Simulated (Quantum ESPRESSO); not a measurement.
Crystal: TcB.

```
Tc B
1.0
     2.87543    0.00000    0.00000
    -1.43772    2.49020    0.00000
     0.00000    0.00000    5.94586
Tc B
2 2
Direct
  0.00000 0.00000 0.50000
  0.00000 0.00000 0.00000
  0.33333 0.66667 0.25000
  0.66667 0.33333 0.75000
```

The cell comes from a database or a generator and needn't be the stable form of this composition.

```yaml
Program: Quantum ESPRESSO 7.5
Task: single point
Functional: PBE
Potentials_or_basis: SSSP 1.3 efficiency PBE
Cutoff: 816 eV
Density_cutoff: 5987 eV
k_mesh: 11 × 11 × 5
Occupations: fermi-dirac, width 0.05 eV
Spin: no spin polarisation
```

On this cell: pressure -1.9 GPa; largest force under 0.003 eV/Å; band gap on the k mesh none (metal or under the smearing width).

The same run follows on a disturbed copy (atoms moved at random, drawn with an rms of 0.05 Å):

```
CELL_PARAMETERS angstrom
2.87543 0.00000 0.00000
-1.43772 2.49020 0.00000
0.00000 0.00000 5.94586
ATOMIC_POSITIONS crystal
Tc 0.98279 0.99763 0.49455
Tc 0.99107 0.97913 0.00219
B 0.31491 0.64932 0.25235
B 0.68296 0.34029 0.74988
```

Q: What does the disturbed cell give?

A: The energy (extrapolated to zero smearing) moves by +13.4 meV/atom; pressure -1.3 GPa; largest force 0.941 eV/Å; band gap on the k mesh none (metal or under the smearing width).

Forces on the atoms (eV/Å):
```
Tc   0.414 -0.285  0.796
Tc  -0.252  0.386 -0.349
B    0.160  0.213 -0.381
B   -0.323 -0.314 -0.065
```

Stress tensor (GPa, compression positive):
```
-2.46 -1.13  0.18
-1.13  0.11 -0.03
 0.18 -0.03 -1.65
```

Of two timed runs behind this (PBE single point; inputs of 4 atoms), the shorter took 39 s of wall time and the longer 3.6 min, on one thread of Arm Neoverse V2 or Intel Xeon Platinum 8488C (Sapphire Rapids). Launch command of the longer: `OMP_NUM_THREADS=1 pw.x -in pw.in > pw.out`. The hosts were shared with other jobs.
